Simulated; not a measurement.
**SiO2: Sn on a Si site**

Aim: put Sn on a Si site into a supercell of SiO2, relax it, and see where its spin, its levels and any extra charge sit.

Program: an electronic-structure code. Level of theory: DFT PBE, scalar-relativistic, plane waves, PAW. These are calculated values, not measurements.

## (1) Starting point

The structure is tetragonal, space group P4_12_12 (No. 92). Conventional cell: a = 4.982 Å, b = 4.982 Å, c = 6.963 Å, α = 90.00°, β = 90.00°, γ = 90.00°. Si (site symmetry 2) has 4 O at 1.60 to 1.61 Å as nearest neighbours. Around O (site symmetry 1) lie 2 Si at 1.60 to 1.61 Å.

Structure file:

```
CELL_PARAMETERS angstrom
-4.98200 4.98200 6.96300
4.98200 -4.98200 6.96300
4.98200 4.98200 -6.96300
ATOMIC_POSITIONS crystal
Si 0.14949 0.14949 0.29897
Si 0.64948 0.64948 0.29897
Si 0.64948 0.14949 0.79897
Si 0.14949 0.64948 0.79897
Si 0.02448 0.22551 0.00000
Si 0.52448 0.72552 0.00000
Si 0.52448 0.22551 0.50000
Si 0.02448 0.72552 0.50000
Si 0.60052 0.10051 0.20103
Si 0.10051 0.60052 0.20103
Si 0.10051 0.10051 0.70103
Si 0.60052 0.60052 0.70103
Si 0.47552 0.27448 0.00000
Si 0.97552 0.77448 0.00000
Si 0.97552 0.27448 0.50000
Si 0.47552 0.77448 0.50000
O 0.14080 0.20901 0.17168
O 0.64080 0.70901 0.17168
O 0.64080 0.20901 0.67168
O 0.14080 0.70901 0.67168
O 0.08401 0.41233 0.06821
O 0.58401 0.91233 0.06821
O 0.58401 0.41233 0.56821
O 0.08401 0.91233 0.56821
O 0.78733 0.21912 0.32832
O 0.28733 0.71912 0.32832
O 0.28733 0.21912 0.82832
O 0.78733 0.71912 0.82832
O 0.09412 0.26580 0.43179
O 0.59412 0.76580 0.43179
O 0.59412 0.26580 0.93179
O 0.09412 0.76580 0.93179
O 0.48420 0.15588 0.06821
O 0.98420 0.65588 0.06821
O 0.98420 0.15588 0.56821
O 0.48420 0.65588 0.56821
O 0.54099 0.10920 0.32832
O 0.04099 0.60920 0.32832
O 0.04099 0.10920 0.82832
O 0.54099 0.60920 0.82832
O 0.33767 0.16599 0.43179
O 0.83767 0.66599 0.43179
O 0.83767 0.16599 0.93179
O 0.33767 0.66599 0.93179
O 0.53088 0.46267 0.17168
O 0.03088 0.96267 0.17168
O 0.03088 0.46267 0.67168
O 0.53088 0.96267 0.67168
```

The runs take a perfect supercell of 48 atoms; the defect goes to fractional position (0.149, 0.149, 0.299).

## (2) The perfect supercell

The input, input.yaml:

```yaml
crystal:
  lattice:
    - [-4.982, 4.982, 6.963]
    - [4.982, -4.982, 6.963]
    - [4.982, 4.982, -6.963]
  atoms:
    - { symbol: Si, position: [0.149485, 0.149485, 0.29897] }
    - { symbol: Si, position: [0.649485, 0.649485, 0.29897] }
    - { symbol: Si, position: [0.649485, 0.149485, 0.79897] }
    - { symbol: Si, position: [0.149485, 0.649485, 0.79897] }
    - { symbol: Si, position: [0.024485, 0.225515, 0.0] }
    - { symbol: Si, position: [0.524485, 0.725515, 0.0] }
    - { symbol: Si, position: [0.524485, 0.225515, 0.5] }
    - { symbol: Si, position: [0.024485, 0.725515, 0.5] }
    - { symbol: Si, position: [0.600515, 0.100515, 0.20103] }
    - { symbol: Si, position: [0.100515, 0.600515, 0.20103] }
    - { symbol: Si, position: [0.100515, 0.100515, 0.70103] }
    - { symbol: Si, position: [0.600515, 0.600515, 0.70103] }
    - { symbol: Si, position: [0.475515, 0.274485, 0.0] }
    - { symbol: Si, position: [0.975515, 0.774485, 0.0] }
    - { symbol: Si, position: [0.975515, 0.274485, 0.5] }
    - { symbol: Si, position: [0.475515, 0.774485, 0.5] }
    - { symbol: O, position: [0.1408, 0.20901, 0.17168] }
    - { symbol: O, position: [0.6408, 0.70901, 0.17168] }
    - { symbol: O, position: [0.6408, 0.20901, 0.67168] }
    - { symbol: O, position: [0.1408, 0.70901, 0.67168] }
    - { symbol: O, position: [0.08401, 0.41233, 0.06821] }
    - { symbol: O, position: [0.58401, 0.91233, 0.06821] }
    - { symbol: O, position: [0.58401, 0.41233, 0.56821] }
    - { symbol: O, position: [0.08401, 0.91233, 0.56821] }
    - { symbol: O, position: [0.78733, 0.21912, 0.32832] }
    - { symbol: O, position: [0.28733, 0.71912, 0.32832] }
    - { symbol: O, position: [0.28733, 0.21912, 0.82832] }
    - { symbol: O, position: [0.78733, 0.71912, 0.82832] }
    - { symbol: O, position: [0.09412, 0.2658, 0.43179] }
    - { symbol: O, position: [0.59412, 0.7658, 0.43179] }
    - { symbol: O, position: [0.59412, 0.2658, 0.93179] }
    - { symbol: O, position: [0.09412, 0.7658, 0.93179] }
    - { symbol: O, position: [0.4842, 0.15588, 0.06821] }
    - { symbol: O, position: [0.9842, 0.65588, 0.06821] }
    - { symbol: O, position: [0.9842, 0.15588, 0.56821] }
    - { symbol: O, position: [0.4842, 0.65588, 0.56821] }
    - { symbol: O, position: [0.54099, 0.1092, 0.32832] }
    - { symbol: O, position: [0.04099, 0.6092, 0.32832] }
    - { symbol: O, position: [0.04099, 0.1092, 0.82832] }
    - { symbol: O, position: [0.54099, 0.6092, 0.82832] }
    - { symbol: O, position: [0.33767, 0.16599, 0.43179] }
    - { symbol: O, position: [0.83767, 0.66599, 0.43179] }
    - { symbol: O, position: [0.83767, 0.16599, 0.93179] }
    - { symbol: O, position: [0.33767, 0.66599, 0.93179] }
    - { symbol: O, position: [0.53088, 0.46267, 0.17168] }
    - { symbol: O, position: [0.03088, 0.96267, 0.17168] }
    - { symbol: O, position: [0.03088, 0.46267, 0.67168] }
    - { symbol: O, position: [0.53088, 0.96267, 0.67168] }
basis:
  ecutwfc: 420
  fft_grid_basis: typed
kpoints:
  mp_grid: { grid: [2, 2, 2] }
hamiltonian:
  xc: pbe
  pseudopotentials: { kind: paw }
scf:
  occupations: { method: gaussian, width: 0.05 }
output:
  forces: true
  stress: false
  eigenvalues: true
  bader: false
  write_density: true
  volumetric_format: npy
```

Started as:

```
$ dft run input.yaml --threads 4 --pin off --max-ram 10240MiB --backend cpu --events-out ev --progress --plain --runs-dir out
```

The program printed (excerpt; [...] marks lines left out):

```text
Warning: RAYON_NUM_THREADS=4 ignored (pool sized by the plan → 4); use --threads N
[...]
Pseudopotentials: kind: paw
Pseudopotential: Si, paw, valence charge 4, recommended cutoff 420 eV (normal), Si.paw
Pseudopotential: O, paw, valence charge 6, recommended cutoff 420 eV (normal), O.paw
Functional definition: PBE
[...]
Crystal: 48 atoms, lattice volume = 691.296 Å³
Basis set: ecut = 420 eV, 13539 PW (Γ), exchange–correlation on 144×144×144 points (8 copies of the dense FFT grid, shifted against one another)
Bands: 176, of which v1, the nominal top of the filled ones, is band 128 counted from 1 (127 counted from 0)
Symmetry: 32 space group operations
Space group: P41212 (ITA 92), of the structure as read, at distance tolerance 8.8e-5 Å
[...]
SCF iter   6: F=-28384.996529 eV  HF=-28384.996529 eV  |F-HF|=2.26e-8  |Δ(HF+E_count)|=   1.96e-6  Δρ=1.54e-6  dr2=1.29e-8  ethr=3.91e-11  ⟨swp⟩=9.8  Hψ=2734  notcnv=0
[...]
SCF converged after 6 iterations
Free energy (F): -28384.996529 eV
[...]
E sigma→0 (E₀):  -28384.996529 eV
Fermi energy:    4.228281 eV
[...]
--- Forces (eV/Å), atoms counted from 1 ---
  atom   1  Si     0.09944011     0.09944011    -0.00000000
  atom   2  Si     0.09944011     0.09944011    -0.00000000
  atom   3  Si     0.09944011     0.09944011    -0.00000000
  atom   4  Si     0.09944011     0.09944011    -0.00000000
  atom   5  Si    -0.09944011     0.09944011     0.00000000
  atom   6  Si    -0.09944011     0.09944011     0.00000000
  atom   7  Si    -0.09944011     0.09944011     0.00000000
  atom   8  Si    -0.09944011     0.09944011     0.00000000
[...]
--- Band table (eV) ---
[...]
```

It took 3.9 s on 4 threads of Intel Xeon 6975P-C (Granite Rapids), shared host; peak memory 2.4 GiB.

## (3) Relaxing the defect cell


input.yaml, as its differences from that of step 2:

```diff
@@ -6,3 +6,3 @@
   atoms:
-    - { symbol: Si, position: [0.149485, 0.149485, 0.29897] }
+    - { symbol: Sn, position: [0.1476335329, 0.1515809836, 0.2969401396], spin: 0.5 }
     - { symbol: Si, position: [0.649485, 0.649485, 0.29897] }
@@ -10,5 +10,5 @@
     - { symbol: Si, position: [0.149485, 0.649485, 0.79897] }
-    - { symbol: Si, position: [0.024485, 0.225515, 0.0] }
+    - { symbol: Si, position: [0.0220182664, 0.2244625275, 0.0002626575] }
     - { symbol: Si, position: [0.524485, 0.725515, 0.0] }
-    - { symbol: Si, position: [0.524485, 0.225515, 0.5] }
+    - { symbol: Si, position: [0.5312965586, 0.2240004486, 0.5011112528] }
     - { symbol: Si, position: [0.024485, 0.725515, 0.5] }
@@ -19,6 +19,6 @@
     - { symbol: Si, position: [0.475515, 0.274485, 0.0] }
-    - { symbol: Si, position: [0.975515, 0.774485, 0.0] }
-    - { symbol: Si, position: [0.975515, 0.274485, 0.5] }
+    - { symbol: Si, position: [0.9784933867, 0.7719351513, 0.0046122918] }
+    - { symbol: Si, position: [0.97257507, 0.2740686623, 0.5004903359] }
     - { symbol: Si, position: [0.475515, 0.774485, 0.5] }
-    - { symbol: O, position: [0.1408, 0.20901, 0.17168] }
+    - { symbol: O, position: [0.1407929912, 0.213487033, 0.1793854855], spin: 0.5 }
     - { symbol: O, position: [0.6408, 0.70901, 0.17168] }
@@ -34,3 +34,3 @@
     - { symbol: O, position: [0.78733, 0.71912, 0.82832] }
-    - { symbol: O, position: [0.09412, 0.2658, 0.43179] }
+    - { symbol: O, position: [0.0938525438, 0.2649099666, 0.432028871], spin: 0.5 }
     - { symbol: O, position: [0.59412, 0.7658, 0.43179] }
@@ -46,3 +46,3 @@
     - { symbol: O, position: [0.54099, 0.6092, 0.82832] }
-    - { symbol: O, position: [0.33767, 0.16599, 0.43179] }
+    - { symbol: O, position: [0.3381545219, 0.1652968934, 0.4317433063], spin: 0.5 }
     - { symbol: O, position: [0.83767, 0.66599, 0.43179] }
@@ -51,5 +51,7 @@
     - { symbol: O, position: [0.53088, 0.46267, 0.17168] }
-    - { symbol: O, position: [0.03088, 0.96267, 0.17168] }
+    - { symbol: O, position: [0.0352408626, 0.9634984907, 0.1757463438], spin: 0.5 }
     - { symbol: O, position: [0.03088, 0.46267, 0.67168] }
     - { symbol: O, position: [0.53088, 0.96267, 0.67168] }
+magnetization:
+  spin_polarized: true
 basis:
@@ -67,5 +69,10 @@
   stress: false
-  eigenvalues: true
+  eigenvalues: false
   bader: false
-  write_density: true
+  write_density: false
   volumetric_format: npy
+  populations: true
+relax:
+  adjacent_minimum: "off"
+  max_steps: 25
+  f_tol: 0.05
```

Started as:

```
$ dft run input.yaml --threads 4 --pin off --max-ram 10240MiB --backend cpu --events-out ev --progress --plain --runs-dir out
```

The program printed:

```text
settings of this run that can trade accuracy for cost: output.eigenvalues: false. Do not mix this run's numbers with those of runs without the same settings; the input reference describes each key
Warning: RAYON_NUM_THREADS=4 ignored (pool sized by the plan → 4); use --threads N
Engine: dft, x86_64-unknown-linux-gnu
[... 1 set-up line as earlier in the session ...]
Pseudopotential: Sn, paw, valence charge 14, recommended cutoff 420 eV (normal), Sn.paw
[... 3 set-up lines as earlier in the session ...]
  parameter kappa = 0.804
  parameter beta = 0.06672455060314922
  exchange = pbe_x(kappa = kappa, mu = beta*pi^2/3)
  correlation = pbe_c(beta = beta)
Crystal: 48 atoms, lattice volume = 691.296 Å³
Basis set: ecut = 420 eV, 13539 PW (Γ), exchange–correlation on 144×144×144 points (8 copies of the dense FFT grid, shifted against one another)
Bands: 183, of which v1, the nominal top of the filled ones, is band 133 counted from 1 (132 counted from 0)
Symmetry: 1 space group operations
Space group: P1 (ITA 1), of the structure as read, at distance tolerance 8.8e-5 Å
Magnetic group: BNS 1.1 (UNI 1), of the structure as read, at distance tolerance 8.8e-5 Å
k-points: 8
Non-local potential: Sn, projectors of the file, l = 0: 2, l = 1: 2, l = 2: 2, l = 3: 2
Non-local potential: Si, projectors of the file, l = 0: 2, l = 1: 2, l = 2: 2
Non-local potential: O, projectors of the file, l = 0: 2, l = 1: 2, l = 2: 1
PAW form: soft (Blöchl's): semilocal exchange-correlation on the pseudo side does not see the compensation charge
PAW one-centre angular grid: Sn, 590 points (default); XC on 64 Gauss nodes
PAW one-centre angular grid: Si, 110 points (default); XC on 64 Gauss nodes
PAW one-centre angular grid: O, 110 points (default); XC on 64 Gauss nodes
Initial density: superposition of atomic densities (chi_scale 0.1, normalization cell, long waves kept (reshape's long-wave potential 0.30 eV rms))
Starting moments: Σ|m| = 2.5 μB on 5 of 48 sites
Initial wavefunctions: pseudopotential atomic-orbital guess
Functional: x = pbe(κ = 0.804, μ = 0.2195149727645171), c = pbe(β = 0.06672455060314922)
SCF iter   1: F=—  HF=-33789.464173 eV  |F-HF|=—  |Δ(HF+E_count)|=         —  Δρ=7.06e-2 (↑6.05e-2 ↓7.06e-2)  dr2=1.07e2  dr2_m=9.61e-1  M=0.000 μB ∫|m|=0.286 μB  β_m=0.30  ethr=3.10e-3  ⟨swp⟩=6.1  Hψ=13445  notcnv=0  defer=196
preconditioner: auto → Resta (q_TF=auto, 2.327 Å⁻¹)  ε∞=2.5  [insulator: Δε(μ)=6.582 eV  Ē_g=18.455 eV  σ=0.050 eV  W_gap=1.00  n_scr=160 (ndim 8)  ℏωp=22.8 eV  f_vac=0.120  D(μ)=0.00/eV (n_scr^D=0)  ε∞_Penn≈2.5]
spin=Collinear: Resta preconditioning applied to the charge; magnetization (m = ρ↑ − ρ↓) channel mixes plain (no charge-response kernel on spin).
SCF iter   2: F=—  HF=-33762.657324 eV  |F-HF|=—  |Δ(HF+E_count)|=    2.68e1  Δρ=3.34e-2 (↑2.69e-2 ↓3.34e-2)  dr2=2.35e1  dr2_m=4.85e-1  M=0.000 μB ∫|m|=0.234 μB  β_m=0.30  ethr=3.10e-3  ⟨swp⟩=3.0  Hψ=5722  notcnv=0  defer=690
SCF iter   3: F=—  HF=-33757.087743 eV  |F-HF|=—  |Δ(HF+E_count)|=    5.57e0  Δρ=1.67e-2 (↑1.67e-2 ↓1.61e-2)  dr2=3.06e0  dr2_m=2.51e-1  M=0.000 μB ∫|m|=0.195 μB  β_m=0.30  ethr=3.10e-3  ⟨swp⟩=2.8  Hψ=5671  notcnv=0  defer=690
SCF iter   4: F=—  HF=-33756.871674 eV  |F-HF|=—  |Δ(HF+E_count)|=   2.16e-1  Δρ=5.08e-3 (↑5.08e-3 ↓5.03e-3)  dr2=1.74e-1  dr2_m=1.30e-1  M=0.000 μB ∫|m|=0.153 μB  β_m=0.30  ethr=1.15e-3  ⟨swp⟩=3.0  Hψ=4568  notcnv=0  defer=690
SCF iter   5: F=—  HF=-33756.915339 eV  |F-HF|=—  |Δ(HF+E_count)|=   4.37e-2  Δρ=3.95e-3 (↑3.95e-3 ↓3.22e-3)  dr2=4.43e-2  dr2_m=6.93e-2  M=0.000 μB ∫|m|=0.120 μB  β_m=0.30  ethr=6.53e-5  ⟨swp⟩=3.0  Hψ=5462  notcnv=0  defer=690
SCF iter   6: F=—  HF=-33756.951969 eV  |F-HF|=—  |Δ(HF+E_count)|=   3.66e-2  Δρ=2.65e-3 (↑2.31e-3 ↓2.65e-3)  dr2=5.05e-3  dr2_m=3.74e-2  M=0.000 μB ∫|m|=0.093 μB  β_m=0.30  ethr=1.66e-5  ⟨swp⟩=2.0  Hψ=4476  notcnv=0  defer=690
[... 113 lines left out ...]
    - { symbol: O, position: [0.6776521494834149, 0.2091501968757365, 0.6968982922308179] }
    - { symbol: O, position: [0.13191509367989382, 0.7301462101489941, 0.6848302301518021] }
    - { symbol: O, position: [0.09300231707121778, 0.41631231075196506, 0.06320654854597854] }
    - { symbol: O, position: [0.5972480811804586, 0.9188647048753993, 0.07183142468701822] }
    - { symbol: O, position: [0.5743012271717861, 0.3959040240871399, 0.5645268911383599] }
    - { symbol: O, position: [0.058729219287882245, 0.9010820709700417, 0.5324819882610008] }
    - { symbol: O, position: [0.7855354896573119, 0.24026958631379602, 0.33793588034084326] }
    - { symbol: O, position: [0.2844337358817794, 0.7343869078877763, 0.3331239558036145] }
    - { symbol: O, position: [0.29027793952798553, 0.19619119151582223, 0.8035943558708805] }
    - { symbol: O, position: [0.7748593696107607, 0.7040357695913595, 0.809791195957239] }
    - { symbol: O, position: [0.10497670978663623, 0.3295139662938286, 0.46901969589059783] }
    - { symbol: O, position: [0.5866981931405502, 0.7650818212533912, 0.41243751332753276] }
    - { symbol: O, position: [0.6105973747423864, 0.2574687299388871, 0.9463388778872491] }
    - { symbol: O, position: [0.09583971169400622, 0.7944088582968719, 0.9610381066898814] }
    - { symbol: O, position: [0.47475018138089975, 0.15283807491794416, 0.07202186982448573] }
    - { symbol: O, position: [0.9700496730094526, 0.6464100748506321, 0.0630902165815159] }
    - { symbol: O, position: [0.9901178897743989, 0.16834451020979369, 0.5646428498278795] }
    - { symbol: O, position: [0.47365962228353153, 0.6311244416952015, 0.532532899695705] }
    - { symbol: O, position: [0.5529327157756838, 0.09752128445460617, 0.3381765734222097] }
    - { symbol: O, position: [0.04837346023135526, 0.5983260724538579, 0.3330141370089645] }
    - { symbol: O, position: [0.03485190908971875, 0.10537596946590633, 0.809829841989206] }
    - { symbol: O, position: [0.5132194047019272, 0.6070068975648433, 0.8035904913391212] }
    - { symbol: O, position: [0.36412871722563434, 0.13871104466847867, 0.46863431641333403] }
    - { symbol: O, position: [0.8255578856315222, 0.6471546882187925, 0.4125288026165042] }
    - { symbol: O, position: [0.8651016126410273, 0.1662817614850624, 0.9610781066329944] }
    - { symbol: O, position: [0.3357059969540517, 0.6887244306487422, 0.9464001657891533] }
    - { symbol: O, position: [0.5120903122717728, 0.45421962134906857, 0.15071347771359317] }
    - { symbol: O, position: [-0.01822503628985933, 0.9510100957229909, 0.16792342801573984] }
    - { symbol: O, position: [0.019251115293999532, 0.48740521683324595, 0.6968172025158484] }
    - { symbol: O, position: [0.5528080530241083, 0.954427612798342, 0.68485758637294] }
--- Löwdin populations: 48 sites ---
  site symbol       q [e]    m [muB]
     0     Sn     12.1376     0.0000
     1     Si      2.1989    -0.0000
     2     Si      2.2033    -0.0000
     3     Si      2.2033    -0.0000
     4     Si      2.2277    -0.0000
     5     Si      2.1991     0.0000
     6     Si      2.2276     0.0000
     7     Si      2.2004    -0.0000
     8     Si      2.2022     0.0000
     9     Si      2.2042    -0.0000
    10     Si      2.1994    -0.0000
    11     Si      2.1994    -0.0000
    12     Si      2.1991    -0.0000
    13     Si      2.2277    -0.0000
    14     Si      2.2276     0.0000
    15     Si      2.2004    -0.0000
    16      O      6.7917     0.0000
    17      O      6.7913    -0.0000
    18      O      6.7854    -0.0000
    19      O      6.7896    -0.0000
    20      O      6.7878     0.0000
    21      O      6.7875     0.0000
    22      O      6.7928    -0.0000
    23      O      6.7902    -0.0000
    24      O      6.7897    -0.0000
    25      O      6.7875     0.0000
    26      O      6.7922    -0.0000
    27      O      6.7907     0.0000
    28      O      6.7970    -0.0000
    29      O      6.7915     0.0000
    30      O      6.7902    -0.0000
    31      O      6.7906     0.0000
    32      O      6.7875     0.0000
    33      O      6.7878     0.0000
    34      O      6.7928    -0.0000
    35      O      6.7902     0.0000
    36      O      6.7898    -0.0000
    37      O      6.7875    -0.0000
    38      O      6.7907     0.0000
    39      O      6.7921    -0.0000
    40      O      6.7970    -0.0000
    41      O      6.7915     0.0000
    42      O      6.7906     0.0000
    43      O      6.7902    -0.0000
    44      O      6.7913     0.0000
    45      O      6.7917     0.0000
    46      O      6.7854    -0.0000
    47      O      6.7896    -0.0000
  spilling = 0.012973 (of n_electrons = 266.000000)
settings of this run that can trade accuracy for cost: output.eigenvalues: false. Do not mix this run's numbers with those of runs without the same settings; the input reference describes each key
```

Wall time 2.2 min (4 threads of Intel Xeon 6975P-C (Granite Rapids), shared host); peak memory 3.6 GiB.

```
step  energy from step 1 (eV)  largest force component (eV/Å)
   1                    0.000                          22.636
   2                   -9.320                           4.825
   3                  -10.971                           1.491
   4                  -11.846                           0.306
   5                  -11.942                           0.103
   6                  -11.947                           0.053
   7                  -11.949                           0.008
```

(Part 1 of 4 ends here.)
